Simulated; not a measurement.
# C₂H₆OSW: single points with varied inputs, part 2 of 2

Gaussian basis; the settings change from run to run. The steps go on from the part before.

### 9 B97M-V/x2c-TZVPPall

Set apart from the defaults: charge -1, multiplicity 2.

Contents of in.yaml:

```yaml
crystal:
  periodic: [false, false, false]
  atoms:
    - {symbol: C, position_ang: [-1.708006, 0.508132, 0.165614]}
    - {symbol: W, position_ang: [0.207573, 0.317115, -0.671972]}
    - {symbol: C, position_ang: [1.471227, -0.896375, 0.484859]}
    - {symbol: O, position_ang: [0.032683, -0.422701, -2.185910]}
    - {symbol: S, position_ang: [1.080351, 2.252270, -0.853086]}
    - {symbol: H, position_ang: [-1.630833, 0.980187, 1.150662]}
    - {symbol: H, position_ang: [-2.376712, 1.111471, -0.452994]}
    - {symbol: H, position_ang: [-2.145684, -0.492154, 0.269034]}
    - {symbol: H, position_ang: [1.600570, -0.448970, 1.475948]}
    - {symbol: H, position_ang: [2.458295, -1.022316, 0.033536]}
    - {symbol: H, position_ang: [1.010516, -1.886658, 0.584300]}
basis:
  gaussian: {orbitals: x2c-TZVPPall}
total_charge: -1
magnetization: {spin_polarized: true, initial_magnetization: 1}
hamiltonian: {xc: {name: B97M-V}}
output: {forces: true}
```

Command:

```
> dft run in.yaml --threads 4 --pin off --events-out ev --progress --plain --max-ram 11315MiB
```

Log:

```text
Functional definition: B97M-V
  name "B97M-V"
  cite "Mardirossian & Head-Gordon, J. Chem. Phys. 142, 074111 (2015) doi:10.1063/1.4907719"
  cite "Becke, J. Chem. Phys. 107, 8554 (1997) doi:10.1063/1.475007"
  cite "Vydrov & Van Voorhis, J. Chem. Phys. 133, 244103 (2010) doi:10.1063/1.3521275"
  # Of w^i u^j: cxij and so on, Table III.
  parameter cx00 = 1.000
  parameter cx01 = 1.308
  parameter cx02 = 1.901
  parameter cx10 = 0.416
  parameter cx11 = 3.070
  parameter css00 = 1.000
  parameter css02 = -1.855
  parameter css10 = -5.668
  parameter css32 = -20.497
  parameter css42 = -20.364
  parameter cos00 = 1.000
  parameter cos01 = 1.573
  parameter cos03 = -6.298
  parameter cos10 = 2.535
  parameter cos32 = -6.427
  parameter b = 6.0
  parameter c = 0.01
  gx(w, u) = cx00 + cx01*u + cx02*u^2 + (cx10 + cx11*u)*w
  gss(w, u) = css00 + css02*u^2 + css10*w + (css32*w^3 + css42*w^4)*u^2
  gos(w, u) = cos00 + cos01*u + cos03*u^3 + cos10*w + cos32*w^3*u^2
  exchange = spin_sum(e_x_unif_s*gx(b97_w, b97_u_x))
  correlation = spin_sum(e_c_pw_mod_same_spin*gss(b97_w, b97_u_same))
      + integral(e_c_pw_mod_opposite_spin*gos(b97_w_opposite, b97_u_opposite)) + vv10(b, c)
1948 factors; their error is unknown
mean field evaluation 1: about -454345.6728 eV, gradient 6.0e1 eV
mean field evaluation 2: about -454246.4249 eV, gradient 1.8e2 eV
mean field evaluation 4: about -454358.1981 eV, gradient 1.5e1 eV
mean field evaluation 8: about -454359.0832 eV, gradient 2.6e-1 eV
mean field evaluation 16: about -454359.0599 eV, gradient 4.5e-3 eV
mean field evaluation 32: about -454359.0525 eV, gradient 1.0e0 eV
mean field -454359.05991796 eV, -16697.3874763528 hartree, gradient 4.7e-5 eV, S^2 0.754600; 4 other end points of the search recorded, 0 dependent functions left out
the calculation of the forces begins
reference -454359.06001760 eV, -16697.3874800144 hartree; 59, 58 occupied and 257, 258 virtual orbitals, 1948 factors
Total energy: -454359.06001760 eV, -16697.3874800144 hartree
Relativity: scalar
Atom 0 at    -1.708006     0.508132     0.165614 Å, force    -0.465599    -0.280054     0.331782 eV/Å
Atom 1 at     0.207573     0.317115    -0.671972 Å, force     0.195589     0.378436    -0.282542 eV/Å
Atom 2 at     1.471227    -0.896375     0.484859 Å, force     0.047469    -0.504118     0.383739 eV/Å
Atom 3 at     0.032683    -0.422701    -2.185910 Å, force    -0.466245    -1.305044    -1.097195 eV/Å
Atom 4 at     1.080351     2.252270    -0.853086 Å, force     0.743701     1.758612     0.331560 eV/Å
Atom 5 at    -1.630833     0.980187     1.150662 Å, force    -0.159323    -0.156383    -0.096979 eV/Å
Atom 6 at    -2.376712     1.111471    -0.452994 Å, force    -0.088951     0.041307     0.051490 eV/Å
Atom 7 at    -2.145684    -0.492154     0.269034 Å, force    -0.138691     0.250506     0.176005 eV/Å
Atom 8 at     1.600570    -0.448970     1.475948 Å, force     0.007037    -0.230006    -0.080476 eV/Å
Atom 9 at     2.458295    -1.022316     0.033536 Å, force     0.080196    -0.034362     0.068034 eV/Å
Atom 10 at     1.010516    -1.886658     0.584300 Å, force     0.244818     0.081104     0.214580 eV/Å
Dipole moment:    -0.225485    -0.422192     0.388870 e Å
```

Run time: 74 s. Hardware: 4 threads of Arm Neoverse V2, shared host; peak memory 1.1 GiB.

Largest force 1.938 eV/Å, ⟨S²⟩ 0.755.

### 10 BHLYP/def2-SVPD

Options: multiplicity 3, restricted open-shell orbitals, the search for lower states set to light.

Edit in.yaml of step 9 so:

```diff
@@ -15,6 +15,6 @@
 basis:
-  gaussian: {orbitals: x2c-TZVPPall}
-total_charge: -1
-magnetization: {spin_polarized: true, initial_magnetization: 1}
-hamiltonian: {xc: {name: B97M-V}}
+  gaussian: {orbitals: def2-SVPD}
+magnetization: {spin_polarized: false, initial_magnetization: 2}
+hamiltonian: {xc: {name: BHLYP}}
+scf: {lower_state_search: light}
 output: {forces: true}
```

The command is unchanged.

Log:

```text
Functional definition: BHLYP
  name "BHLYP"
  cite "Becke, J. Chem. Phys. 98, 1372 (1993) doi:10.1063/1.464304"
  cite "Becke, Phys. Rev. A 38, 3098 (1988) doi:10.1103/PhysRevA.38.3098"
  cite "Lee, Yang & Parr, Phys. Rev. B 37, 785 (1988) doi:10.1103/PhysRevB.37.785"
  parameter a = 0.5
  exchange = (1 - a)*b88_x + a*exact_x
  correlation = lyp_c
1664 factors; integrals over basis functions are off by at most 1.2e-3 eV
mean field evaluation 1: about -16855.5552 eV, gradient 7.2e1 eV
mean field evaluation 2: about -16855.7392 eV, gradient 7.2e1 eV
mean field evaluation 4: about -16863.3477 eV, gradient 3.8e1 eV
mean field evaluation 8: about -16866.8320 eV, gradient 5.0e-1 eV
mean field evaluation 16: about -16866.8429 eV, gradient 8.5e-3 eV
mean field evaluation 32: about -16866.8429 eV, gradient 8.1e-5 eV
mean field evaluation 64: about -16866.7152 eV, gradient 2.6e0 eV
mean field -16866.84290610 eV, -619.8450440423 hartree, gradient 1.2e-6 eV, S^2 2.000000; 8 other end points of the search recorded, 0 dependent functions left out
the calculation of the forces begins
reference -16866.84311710 eV, -619.8450517965 hartree; 29, 27 occupied and 144, 146 virtual orbitals, 1664 factors
Total energy: -16866.84311710 eV, -619.8450517965 hartree
Atom 0 at    -1.708006     0.508132     0.165614 Å, force    -0.296882    -0.242298     0.115152 eV/Å
Atom 1 at     0.207573     0.317115    -0.671972 Å, force    -1.567053    -3.605833    -0.248598 eV/Å
Atom 2 at     1.471227    -0.896375     0.484859 Å, force    -0.000091    -0.370552     0.145922 eV/Å
Atom 3 at     0.032683    -0.422701    -2.185910 Å, force    -0.187825    -0.495618    -0.309564 eV/Å
Atom 4 at     1.080351     2.252270    -0.853086 Å, force     2.104875     4.711247    -0.240303 eV/Å
Atom 5 at    -1.630833     0.980187     1.150662 Å, force    -0.076995    -0.091004     0.103851 eV/Å
Atom 6 at    -2.376712     1.111471    -0.452994 Å, force    -0.041579     0.045451    -0.023849 eV/Å
Atom 7 at    -2.145684    -0.492154     0.269034 Å, force    -0.090798     0.128683     0.170901 eV/Å
Atom 8 at     1.600570    -0.448970     1.475948 Å, force    -0.033379    -0.110928     0.107901 eV/Å
Atom 9 at     2.458295    -1.022316     0.033536 Å, force     0.064668    -0.002309    -0.013776 eV/Å
Atom 10 at     1.010516    -1.886658     0.584300 Å, force     0.125058     0.033160     0.192365 eV/Å
Dipole moment:     0.044175     0.210972     0.488372 e Å
```

Wall time 33 s (4 threads of Arm Neoverse V2, shared host); peak memory 0.72 GiB.

Largest force 5.166 eV/Å, dipole 2.56 D.

### 11 All runs side by side

```
               level  charge  multiplicity               geometry  functions  energy (eV)  time
LC-wPBE/x2c-TZVPPall       0             1                relaxed        316  -454423.640   9 s
  wB97X-V/def2-mTZVP       0             1                relaxed        138   -16879.629  10 s
  PBE-QIDH/def2-SVPD       0             1  relaxed, point charge        173   -16859.460  15 s
  PBEsol/def2-mTZVPP       0             1                 scaled        155   -16836.062   9 s
   RPBE/x2c-TZVPPall       0             1                relaxed        316  -454454.756  37 s
    B3LYP/def2-mTZVP       0             3                relaxed        138   -16883.010  13 s
  revPBE0/def2-TZVPP       0             3                 scaled        275   -16875.187  20 s
 B97M-V/x2c-TZVPPall      -1             2                relaxed        316  -454359.060  74 s
     BHLYP/def2-SVPD       0             3                relaxed        173   -16866.843  33 s
```

### 12 Summary of results

This closing draws on all 2 parts.

```
                                         quantity                      value
                                             runs                          9
                                         quickest  LC-wPBE/x2c-TZVPPall, 9 s
                                          slowest  B97M-V/x2c-TZVPPall, 74 s
spread of total energies, same state and geometry                437575.1 eV
```

What this shows: B97M-V/x2c-TZVPPall took 8 times as long as LC-wPBE/x2c-TZVPPall. The jobs differ in tasks and options as well as level. Total energies at one charge and spin differ by 437575 eV between levels, so only differences within one level mean anything. Some of these runs are scalar-relativistic and others not, which shifts the totals of all-electron atoms past neon by eV; core potentials, where a basis has them, take the core out of the total altogether. At the PBE0-D4/def2-TZVP geometry and in the same state, runs without warnings or point charges leave forces up to 0.27 eV/Å (wB97X-V/def2-mTZVP), against 13.7 eV/Å where the atoms were moved.
